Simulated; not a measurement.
# C2H6SSi: one molecule under many settings

Aim: run C2H6SSi under a spread of inputs, and see what each costs and gives.

Computed with an electronic-structure code, Gaussian basis. Level: the settings change from run to run.

**1. The geometry**

An earlier PBE0-D4 in a triple-zeta def2 set relaxation fixed the geometry.

10 atoms, charge 0, spin multiplicity 1.

Atoms are counted from 1 here; the program's logs count them from 0.

Bond lengths: C1–C2 1.488 Å, C1–H5 1.097 Å, C1–H6 1.090 Å, C1–H7 1.096 Å, C2–Si3 1.895 Å, C2–S4 1.619 Å, Si3–H8 1.483 Å, Si3–H9 1.482 Å, Si3–H10 1.491 Å. Angles: C2–C1–H5 109.9°, C2–C1–H6 111.9°, C2–C1–H7 109.9°, H5–C1–H6 109.7°, H5–C1–H7 105.6°, H6–C1–H7 109.7°, C1–C2–Si3 120.3°, C1–C2–S4 123.6°, Si3–C2–S4 116.1°, C2–Si3–H8 108.5°, C2–Si3–H9 108.9°, C2–Si3–H10 110.8°, H8–Si3–H9 110.3°, H8–Si3–H10 109.0°, H9–Si3–H10 109.3°.

**2. RPBE/def2-TZVPP**

This run has a grid of angular degree 11, a point charge of 1.00 e beside it, D4 dispersion, high accuracy.

File in.yaml:

```yaml
crystal:
  periodic: [false, false, false]
  atoms:
    - {symbol: C, position_ang: [-0.270384, 1.268896, -0.696894]}
    - {symbol: C, position_ang: [-0.666285, 0.005104, -0.017446]}
    - {symbol: Si, position_ang: [0.655790, -1.175574, 0.654006]}
    - {symbol: S, position_ang: [-2.204440, -0.456286, 0.188295]}
    - {symbol: H, position_ang: [0.382317, 1.046012, -1.549357]}
    - {symbol: H, position_ang: [-1.137261, 1.836276, -1.036745]}
    - {symbol: H, position_ang: [0.331050, 1.884543, -0.017599]}
    - {symbol: H, position_ang: [0.566532, -2.454475, -0.092292]}
    - {symbol: H, position_ang: [0.406063, -1.403554, 2.097187]}
    - {symbol: H, position_ang: [2.019819, -0.602242, 0.473644]}
basis:
  gaussian: {orbitals: def2-TZVPP, final_grid: {core_spheres: 5, valence_spheres: 4, degree: 11}, point_charges: [{charge: 1.00, position_ang: [4.999, -0.976, -0.546]}]}
hamiltonian: {xc: {name: RPBE}, dispersion: d4}
accuracy: high
output: {forces: true}
```

Command:

```console
> dft run in.yaml --threads 2 --pin off --events-out ev --progress --plain --max-ram 4352MiB
```

Output:

```text
Functional definition: RPBE
  name "RPBE"
  cite "Hammer, Hansen & Nørskov, Phys. Rev. B 59, 7413 (1999) doi:10.1103/PhysRevB.59.7413"
  cite "Perdew, Burke & Ernzerhof, Phys. Rev. Lett. 77, 3865 (1996) doi:10.1103/PhysRevLett.77.3865"
  parameter kappa = 0.804
  parameter beta = 0.06672455060314922
  exchange = rpbe_x(kappa = kappa, mu = beta*pi^2/3)
  correlation = pbe_c(beta = beta)
4012 factors; integrals over basis functions are off by at most 7.2e-9 eV
mean field evaluation 1: about -20868.7032 eV, gradient 7.8e1 eV
mean field evaluation 2: about -20809.9192 eV, gradient 1.6e2 eV
mean field evaluation 4: about -20883.5412 eV, gradient 1.5e1 eV
mean field evaluation 8: about -20884.0545 eV, gradient 1.6e0 eV
mean field evaluation 16: about -20884.0596 eV, gradient 1.8e-4 eV
mean field -20884.05959018 eV, -767.4750342152 hartree, gradient 4.3e-8 eV, S^2 0.000000; 0 other end points of the search recorded, 0 dependent functions left out
the calculation of the forces begins
reference -20884.05959808 eV, -767.4750345055 hartree; 24, 24 occupied and 206, 206 virtual orbitals, 4012 factors
Total energy: -20884.87085835 eV, -767.5048477704 hartree
Atom 0 at    -0.270384     1.268896    -0.696894 Å, force     0.160097     0.369050    -0.173825 eV/Å
Atom 1 at    -0.666285     0.005104    -0.017446 Å, force     0.498479     0.063871    -0.038988 eV/Å
Atom 2 at     0.655790    -1.175574     0.654006 Å, force    -0.906016    -0.019903     0.074425 eV/Å
Atom 3 at    -2.204440    -0.456286     0.188295 Å, force    -0.685072    -0.391137     0.197665 eV/Å
Atom 4 at     0.382317     1.046012    -1.549357 Å, force     0.136917    -0.029890    -0.146479 eV/Å
Atom 5 at    -1.137261     1.836276    -1.036745 Å, force    -0.194801     0.035460    -0.043722 eV/Å
Atom 6 at     0.331050     1.884543    -0.017599 Å, force     0.123870     0.108492     0.105736 eV/Å
Atom 7 at     0.566532    -2.454475    -0.092292 Å, force     0.153709    -0.158886    -0.115342 eV/Å
Atom 8 at     0.406063    -1.403554     2.097187 Å, force     0.153024    -0.043719     0.159685 eV/Å
Atom 9 at     2.019819    -0.602242     0.473644 Å, force     0.718952     0.061716    -0.087776 eV/Å
Dipole moment:    -0.146551     0.248332    -0.066323 e Å
```

It took 25 s on 2 threads of Intel Xeon Platinum 8259CL at 2.50GHz, shared host; peak memory 1.3 GiB.

Largest force 0.909 eV/Å, dipole 1.42 D.

**3. RPBE/6-31G***

Set apart from the defaults: charge -1, multiplicity 2, restricted open-shell orbitals.

Changes to in.yaml since step 2:

```diff
@@ -14,5 +14,5 @@
 basis:
-  gaussian: {orbitals: def2-TZVPP, final_grid: {core_spheres: 5, valence_spheres: 4, degree: 11}, point_charges: [{charge: 1.00, position_ang: [4.999, -0.976, -0.546]}]}
-hamiltonian: {xc: {name: RPBE}, dispersion: d4}
-accuracy: high
-output: {forces: true}
+  gaussian: {orbitals: "6-31G*"}
+total_charge: -1
+magnetization: {spin_polarized: false, initial_magnetization: 1}
+hamiltonian: {xc: {name: RPBE}}
```

Launched as before.

Output:

```text
Functional definition: RPBE
  name "RPBE"
  cite "Hammer, Hansen & Nørskov, Phys. Rev. B 59, 7413 (1999) doi:10.1103/PhysRevB.59.7413"
  cite "Perdew, Burke & Ernzerhof, Phys. Rev. Lett. 77, 3865 (1996) doi:10.1103/PhysRevLett.77.3865"
  parameter kappa = 0.804
  parameter beta = 0.06672455060314922
  exchange = rpbe_x(kappa = kappa, mu = beta*pi^2/3)
  correlation = pbe_c(beta = beta)
1014 factors; their error is unknown
mean field evaluation 1: about -20879.3532 eV, gradient 2.9e1 eV
mean field evaluation 2: about -20873.8140 eV, gradient 5.2e1 eV
mean field evaluation 4: about -20881.6977 eV, gradient 3.5e0 eV
mean field evaluation 8: about -20881.6567 eV, gradient 2.6e-1 eV
mean field evaluation 16: about -20879.2708 eV, gradient 2.9e1 eV
mean field -20881.65684968 eV, -767.3867351302 hartree, gradient 6.0e-5 eV, S^2 0.750000; 0 other end points of the search recorded, 0 dependent functions left out
reference -20881.65688569 eV, -767.3867364536 hartree; 25, 24 occupied and 55, 56 virtual orbitals, 1014 factors
Total energy: -20881.65688569 eV, -767.3867364536 hartree
```

Run time: 2.3 s. Hardware: 2 threads of Intel Xeon Platinum 8259CL at 2.50GHz, shared host.

**4. revPBE/6-31++G****

This run has atoms shaken by 0.15 Å, a grid of angular degree 11, a point charge of 1.00 e beside it.

File in.yaml:

```yaml
crystal:
  periodic: [false, false, false]
  atoms:
    - {symbol: C, position_ang: [-0.362574, 1.280245, -0.731104]}
    - {symbol: C, position_ang: [-0.625497, 0.193827, -0.337808]}
    - {symbol: Si, position_ang: [0.539508, -1.090660, 0.488281]}
    - {symbol: S, position_ang: [-2.177869, -0.767088, 0.394246]}
    - {symbol: H, position_ang: [0.750260, 1.181567, -1.171671]}
    - {symbol: H, position_ang: [-1.159871, 2.047667, -1.022201]}
    - {symbol: H, position_ang: [0.208916, 1.807895, 0.028454]}
    - {symbol: H, position_ang: [0.568553, -2.437832, -0.248229]}
    - {symbol: H, position_ang: [0.337230, -1.320275, 2.154068]}
    - {symbol: H, position_ang: [1.977038, -0.447062, 0.383367]}
basis:
  gaussian: {orbitals: "6-31++G**", final_grid: {core_spheres: 5, valence_spheres: 4, degree: 11}, point_charges: [{charge: 1.00, position_ang: [4.743, 0.136, 0.443]}]}
hamiltonian: {xc: {name: revPBE}}
output: {forces: true}
```

Same command.

Output:

```text
Functional definition: revPBE
  name "revPBE"
  cite "Zhang & Yang, Phys. Rev. Lett. 80, 890 (1998) doi:10.1103/PhysRevLett.80.890"
  cite "Perdew, Burke & Ernzerhof, Phys. Rev. Lett. 77, 3865 (1996) doi:10.1103/PhysRevLett.77.3865"
  parameter kappa = 1.245
  parameter beta = 0.06672455060314922
  exchange = pbe_x(kappa = kappa, mu = beta*pi^2/3)
  correlation = pbe_c(beta = beta)
1236 factors; their error is unknown
mean field evaluation 1: about -20840.4251 eV, gradient 1.1e2 eV
mean field evaluation 2: about -20553.8694 eV, gradient 2.2e2 eV
mean field evaluation 4: about -20840.2457 eV, gradient 7.7e1 eV
mean field evaluation 8: about -20875.0510 eV, gradient 1.4e0 eV
mean field evaluation 16: about -20875.0242 eV, gradient 5.7e-2 eV
mean field -20875.02418414 eV, -767.1429891675 hartree, gradient 2.3e-5 eV, S^2 0.000000; 1 other end points of the search recorded, 0 dependent functions left out
the calculation of the forces begins
reference -20875.02430032 eV, -767.1429934370 hartree; 24, 24 occupied and 96, 96 virtual orbitals, 1236 factors
Total energy: -20875.02430032 eV, -767.1429934370 hartree
Atom 0 at    -0.362574     1.280245    -0.731104 Å, force     4.788472    16.920079    -6.806826 eV/Å
Atom 1 at    -0.625497     0.193827    -0.337808 Å, force    -6.799781   -20.000142     9.296023 eV/Å
Atom 2 at     0.539508    -1.090660     0.488281 Å, force    -0.618689    -1.114448     1.845341 eV/Å
Atom 3 at    -2.177869    -0.767088     0.394246 Å, force     2.981324     2.252223    -2.112643 eV/Å
Atom 4 at     0.750260     1.181567    -1.171671 Å, force    -1.942526     0.705036    -0.978767 eV/Å
Atom 5 at    -1.159871     2.047667    -1.022201 Å, force     1.080806    -0.616142    -0.576739 eV/Å
Atom 6 at     0.208916     1.807895     0.028454 Å, force     0.094657     0.807402     1.445637 eV/Å
Atom 7 at     0.568553    -2.437832    -0.248229 Å, force     0.100516     0.684731     0.304209 eV/Å
Atom 8 at     0.337230    -1.320275     2.154068 Å, force     0.422233     0.454048    -2.302343 eV/Å
Atom 9 at     1.977038    -0.447062     0.383367 Å, force     0.459312     0.064758    -0.112125 eV/Å
Dipole moment:    -0.788794     0.489162    -0.271072 e Å
```

Run time: 2.2 s. Hardware: 2 threads of Intel Xeon Platinum 8259CL at 2.50GHz, shared host.

Largest force 23.079 eV/Å, dipole 4.64 D.

**5. wB97M-V/cc-pVTZ**

Options: finite nuclei, the search for lower states set to off.

File in.yaml:

```yaml
crystal:
  periodic: [false, false, false]
  atoms:
    - {symbol: C, position_ang: [-0.270384, 1.268896, -0.696894]}
    - {symbol: C, position_ang: [-0.666285, 0.005104, -0.017446]}
    - {symbol: Si, position_ang: [0.655790, -1.175574, 0.654006]}
    - {symbol: S, position_ang: [-2.204440, -0.456286, 0.188295]}
    - {symbol: H, position_ang: [0.382317, 1.046012, -1.549357]}
    - {symbol: H, position_ang: [-1.137261, 1.836276, -1.036745]}
    - {symbol: H, position_ang: [0.331050, 1.884543, -0.017599]}
    - {symbol: H, position_ang: [0.566532, -2.454475, -0.092292]}
    - {symbol: H, position_ang: [0.406063, -1.403554, 2.097187]}
    - {symbol: H, position_ang: [2.019819, -0.602242, 0.473644]}
basis:
  gaussian: {orbitals: cc-pVTZ, nuclear_model: gaussian}
hamiltonian: {xc: {name: wB97M-V}}
scf: {lower_state_search: off}
output: {forces: true}
```

Same command.

Output:

```text
Functional definition: wB97M-V
  name "wB97M-V"
  cite "Mardirossian & Head-Gordon, J. Chem. Phys. 144, 214110 (2016) doi:10.1063/1.4952647"
  cite "Becke, J. Chem. Phys. 107, 8554 (1997) doi:10.1063/1.475007"
  cite "Vydrov & Van Voorhis, J. Chem. Phys. 133, 244103 (2010) doi:10.1063/1.3521275"
  # Of w^i u^j: cxij and so on, Table III.
  parameter omega = 0.3/bohr
  parameter cx = 0.15
  parameter cx01 = 1.007
  parameter cx10 = 0.259
  parameter css00 = 0.443
  parameter css04 = -1.437
  parameter css10 = -4.535
  parameter css20 = -3.390
  parameter css43 = 4.278
  parameter cos00 = 1.000
  parameter cos10 = 1.358
  parameter cos20 = 2.924
  parameter cos21 = -8.812
  parameter cos60 = -1.390
  parameter cos61 = 9.142
  parameter b = 6.0
  parameter c = 0.01
  gx(w, u) = 1 - cx + cx01*u + cx10*w
  gss(w, u) = css00 + css04*u^4 + css10*w + css20*w^2 + css43*w^4*u^3
  gos(w, u) = cos00 + cos10*w + (cos20 + cos21*u)*w^2 + (cos60 + cos61*u)*w^6
  exchange = spin_sum(e_x_unif_sr(omega)*gx(b97_w, b97_u_x)) + cx*exact_x_sr(omega) + exact_x_lr(omega)
  correlation = spin_sum(e_c_pw_mod_same_spin*gss(b97_w, b97_u_same))
      + integral(e_c_pw_mod_opposite_spin*gos(b97_w_opposite, b97_u_opposite)) + vv10(b, c)
these checks for a lower state are left out or cut short: stability, starts, cluster_reference, orbital_swaps, neighbouring_geometries, increment
1247 factors; their error is unknown
301 factors; integrals over basis functions are off by at most 1.2e-5 eV
mean field evaluation 1: about -20880.7801 eV, gradient 3.1e1 eV
mean field evaluation 2: about -20881.6923 eV, gradient 2.4e1 eV
mean field evaluation 4: about -20883.0212 eV, gradient 1.8e0 eV
mean field evaluation 8: about -20883.0421 eV, gradient 9.9e-2 eV
mean field evaluation 16: about -20883.0458 eV, gradient 3.2e-3 eV
mean field -20883.04583198 eV, -767.4377792885 hartree, gradient 7.1e-6 eV, S^2 0.000000; 0 other end points of the search recorded, 0 dependent functions left out
the calculation of the forces begins
reference -20883.04588133 eV, -767.4377811021 hartree; 24, 24 occupied and 188, 188 virtual orbitals, 1247 factors
Total energy: -20883.04588133 eV, -767.4377811021 hartree
Atom 0 at    -0.270384     1.268896    -0.696894 Å, force     0.101226     0.257353    -0.137286 eV/Å
Atom 1 at    -0.666285     0.005104    -0.017446 Å, force    -0.016201    -0.116566     0.067156 eV/Å
Atom 2 at     0.655790    -1.175574     0.654006 Å, force     0.128167    -0.153066     0.079806 eV/Å
Atom 3 at    -2.204440    -0.456286     0.188295 Å, force    -0.061143     0.001384    -0.002396 eV/Å
Atom 4 at     0.382317     1.046012    -1.549357 Å, force    -0.071490     0.015097     0.070074 eV/Å
Atom 5 at    -1.137261     1.836276    -1.036745 Å, force     0.075092    -0.049464     0.029337 eV/Å
Atom 6 at     0.331050     1.884543    -0.017599 Å, force    -0.067685    -0.053206    -0.054551 eV/Å
Atom 7 at     0.566532    -2.454475    -0.092292 Å, force     0.008275     0.105089     0.060552 eV/Å
Atom 8 at     0.406063    -1.403554     2.097187 Å, force     0.020381     0.020300    -0.118259 eV/Å
Atom 9 at     2.019819    -0.602242     0.473644 Å, force    -0.116623    -0.026922     0.005570 eV/Å
Dipole moment:     0.355982     0.219506    -0.107193 e Å
Checks for a lower state left out: stability, starts, cluster_reference, orbital_swaps, neighbouring_geometries, increment
```

Wall time 14 s (2 threads of Intel Xeon Platinum 8259CL at 2.50GHz, shared host); peak memory 0.62 GiB.

Largest force 0.309 eV/Å, dipole 2.07 D.

**6. wB97X/def2-mTZVPP**

Changes to in.yaml since step 5:

```diff
@@ -14,5 +14,4 @@
 basis:
-  gaussian: {orbitals: cc-pVTZ, nuclear_model: gaussian}
-hamiltonian: {xc: {name: wB97M-V}}
-scf: {lower_state_search: off}
+  gaussian: {orbitals: def2-mTZVPP}
+hamiltonian: {xc: {name: wB97X}}
 output: {forces: true}
```

Launched as before.

Output:

```text
Functional definition: wB97X
  name "wB97X"
  cite "Chai & Head-Gordon, J. Chem. Phys. 128, 084106 (2008) doi:10.1063/1.2834918"
  cite "Becke, J. Chem. Phys. 107, 8554 (1997) doi:10.1063/1.475007"
  parameter omega = 0.3/bohr
  parameter cx = 0.157706
  parameter cx1 = 0.726479
  parameter cx2 = 1.04760
  parameter cx3 = -5.70635
  parameter cx4 = 13.2794
  parameter css1 = -4.33879
  parameter css2 = 18.2308
  parameter css3 = -31.7430
  parameter css4 = 17.2901
  parameter cos1 = 2.37031
  parameter cos2 = -11.3995
  parameter cos3 = 6.58405
  parameter cos4 = -3.78132
  # The coefficients of nought are those of the uniform gas.
  exchange = spin_sum(e_x_unif_sr(omega)*poly(b97_u_x, 1 - cx, cx1, cx2, cx3, cx4)) + cx*exact_x_sr(omega)
      + exact_x_lr(omega)
  correlation = spin_sum(e_c_pw_same_spin*poly(b97_u_same, 1, css1, css2, css3, css4))
      + integral(e_c_pw_opposite_spin*poly(b97_u_opposite, 1, cos1, cos2, cos3, cos4))
1135 factors; integrals over basis functions are off by at most 1.4e-3 eV
314 factors; integrals over basis functions are off by at most 1.0e-5 eV
mean field evaluation 1: about -20882.3930 eV, gradient 2.6e1 eV
mean field evaluation 2: about -20883.2409 eV, gradient 1.9e1 eV
mean field evaluation 4: about -20884.0962 eV, gradient 1.5e0 eV
mean field evaluation 8: about -20884.1611 eV, gradient 9.5e-2 eV
mean field evaluation 16: about -20884.1611 eV, gradient 6.7e-5 eV
mean field -20884.16113316 eV, -767.4787658506 hartree, gradient 6.7e-5 eV, S^2 0.000000; 0 other end points of the search recorded, 0 dependent functions left out
the calculation of the forces begins
reference -20884.16109949 eV, -767.4787646135 hartree; 24, 24 occupied and 98, 98 virtual orbitals, 1135 factors
Total energy: -20884.16109949 eV, -767.4787646135 hartree
Atom 0 at    -0.270384     1.268896    -0.696894 Å, force     0.118018     0.192103    -0.100553 eV/Å
Atom 1 at    -0.666285     0.005104    -0.017446 Å, force     0.065147    -0.128353     0.075059 eV/Å
Atom 2 at     0.655790    -1.175574     0.654006 Å, force     0.146170    -0.143320     0.074574 eV/Å
Atom 3 at    -2.204440    -0.456286     0.188295 Å, force    -0.181721    -0.002667    -0.004066 eV/Å
Atom 4 at     0.382317     1.046012    -1.549357 Å, force    -0.038986    -0.004936     0.006256 eV/Å
Atom 5 at    -1.137261     1.836276    -1.036745 Å, force     0.004702     0.004969    -0.002551 eV/Å
Atom 6 at     0.331050     1.884543    -0.017599 Å, force    -0.039336    -0.008588    -0.001782 eV/Å
Atom 7 at     0.566532    -2.454475    -0.092292 Å, force     0.005492     0.078448     0.042913 eV/Å
Atom 8 at     0.406063    -1.403554     2.097187 Å, force     0.015431     0.017067    -0.085855 eV/Å
Atom 9 at     2.019819    -0.602242     0.473644 Å, force    -0.094917    -0.004723    -0.003997 eV/Å
Dipole moment:     0.409776     0.213941    -0.103024 e Å
```

Run time: 7.5 s. Hardware: 2 threads of Intel Xeon Platinum 8259CL at 2.50GHz, shared host; peak memory 0.33 GiB.

Largest force 0.247 eV/Å, dipole 2.27 D.

**7. wB97M-V/pcseg-2**

Changes to in.yaml since step 6:

```diff
@@ -14,4 +14,3 @@
 basis:
-  gaussian: {orbitals: def2-mTZVPP}
-hamiltonian: {xc: {name: wB97X}}
-output: {forces: true}
+  gaussian: {orbitals: pcseg-2}
+hamiltonian: {xc: {name: wB97M-V}}
```

Same command.

Output:

```text
Functional definition: wB97M-V
  name "wB97M-V"
  cite "Mardirossian & Head-Gordon, J. Chem. Phys. 144, 214110 (2016) doi:10.1063/1.4952647"
  cite "Becke, J. Chem. Phys. 107, 8554 (1997) doi:10.1063/1.475007"
  cite "Vydrov & Van Voorhis, J. Chem. Phys. 133, 244103 (2010) doi:10.1063/1.3521275"
  # Of w^i u^j: cxij and so on, Table III.
  parameter omega = 0.3/bohr
  parameter cx = 0.15
  parameter cx01 = 1.007
  parameter cx10 = 0.259
  parameter css00 = 0.443
  parameter css04 = -1.437
  parameter css10 = -4.535
  parameter css20 = -3.390
  parameter css43 = 4.278
  parameter cos00 = 1.000
  parameter cos10 = 1.358
  parameter cos20 = 2.924
  parameter cos21 = -8.812
  parameter cos60 = -1.390
  parameter cos61 = 9.142
  parameter b = 6.0
  parameter c = 0.01
  gx(w, u) = 1 - cx + cx01*u + cx10*w
  gss(w, u) = css00 + css04*u^4 + css10*w + css20*w^2 + css43*w^4*u^3
  gos(w, u) = cos00 + cos10*w + (cos20 + cos21*u)*w^2 + (cos60 + cos61*u)*w^6
  exchange = spin_sum(e_x_unif_sr(omega)*gx(b97_w, b97_u_x)) + cx*exact_x_sr(omega) + exact_x_lr(omega)
  correlation = spin_sum(e_c_pw_mod_same_spin*gss(b97_w, b97_u_same))
      + integral(e_c_pw_mod_opposite_spin*gos(b97_w_opposite, b97_u_opposite)) + vv10(b, c)
1145 factors; their error is unknown
285 factors; integrals over basis functions are off by at most 1.0e-5 eV
mean field evaluation 1: about -20879.9677 eV, gradient 3.6e1 eV
mean field evaluation 2: about -20880.7356 eV, gradient 3.0e1 eV
mean field evaluation 4: about -20882.9776 eV, gradient 1.8e0 eV
mean field evaluation 8: about -20882.9933 eV, gradient 9.4e-2 eV
mean field evaluation 16: about -20883.0164 eV, gradient 8.0e-5 eV
mean field -20883.01639341 eV, -767.4366974411 hartree, gradient 8.0e-5 eV, S^2 0.000000; 0 other end points of the search recorded, 0 dependent functions left out
reference -20883.01645618 eV, -767.4366997477 hartree; 24, 24 occupied and 188, 188 virtual orbitals, 1145 factors
Total energy: -20883.01645618 eV, -767.4366997477 hartree
```

Wall time 12 s (2 threads of Intel Xeon Platinum 8259CL at 2.50GHz, shared host); peak memory 0.51 GiB.

**8. RPA/pcseg-2**

Changes to in.yaml since step 7:

```diff
@@ -15,2 +15,3 @@
   gaussian: {orbitals: pcseg-2}
-hamiltonian: {xc: {name: wB97M-V}}
+hamiltonian: {xc: {name: HF}}
+correlation: {method: rpa}
```

Same command.

Output:

```text
Functional definition: HF
  name "HF"
  cite "Fock, Z. Phys. 61, 126 (1930) doi:10.1007/BF01340294"
  parent pbe
  exchange = exact_x
  correlation = 0
1261 factors; integrals over basis functions are off by at most 1.1e-3 eV
mean field evaluation 1: about -20833.1148 eV, gradient 2.6e1 eV
mean field evaluation 2: about -20833.4427 eV, gradient 2.6e1 eV
mean field evaluation 4: about -20835.8852 eV, gradient 3.8e0 eV
mean field evaluation 8: about -20835.9442 eV, gradient 2.9e-1 eV
mean field evaluation 16: about -20835.9447 eV, gradient 2.3e-6 eV
mean field -20835.94472094 eV, -765.7068453840 hartree, gradient 2.3e-6 eV, S^2 0.000000; 0 other end points of the search recorded, 0 dependent functions left out; unrestricted orbitals would lower it
12 core orbitals not correlated: weight in the atoms' cores, before any rotation towards them, 1.000 or more for the frozen orbitals, at most 0.000 for the correlated occupied ones
reference -20835.94472094 eV, -765.7068453840 hartree; 12, 12 occupied and 188, 188 virtual orbitals, 1261 factors
Total energy: -20856.73840512 eV, -766.4709991833 hartree
```

Run time: 6.5 s. Hardware: 2 threads of Intel Xeon Platinum 8259CL at 2.50GHz, shared host; peak memory 0.44 GiB.

[end of part 1 of 2]
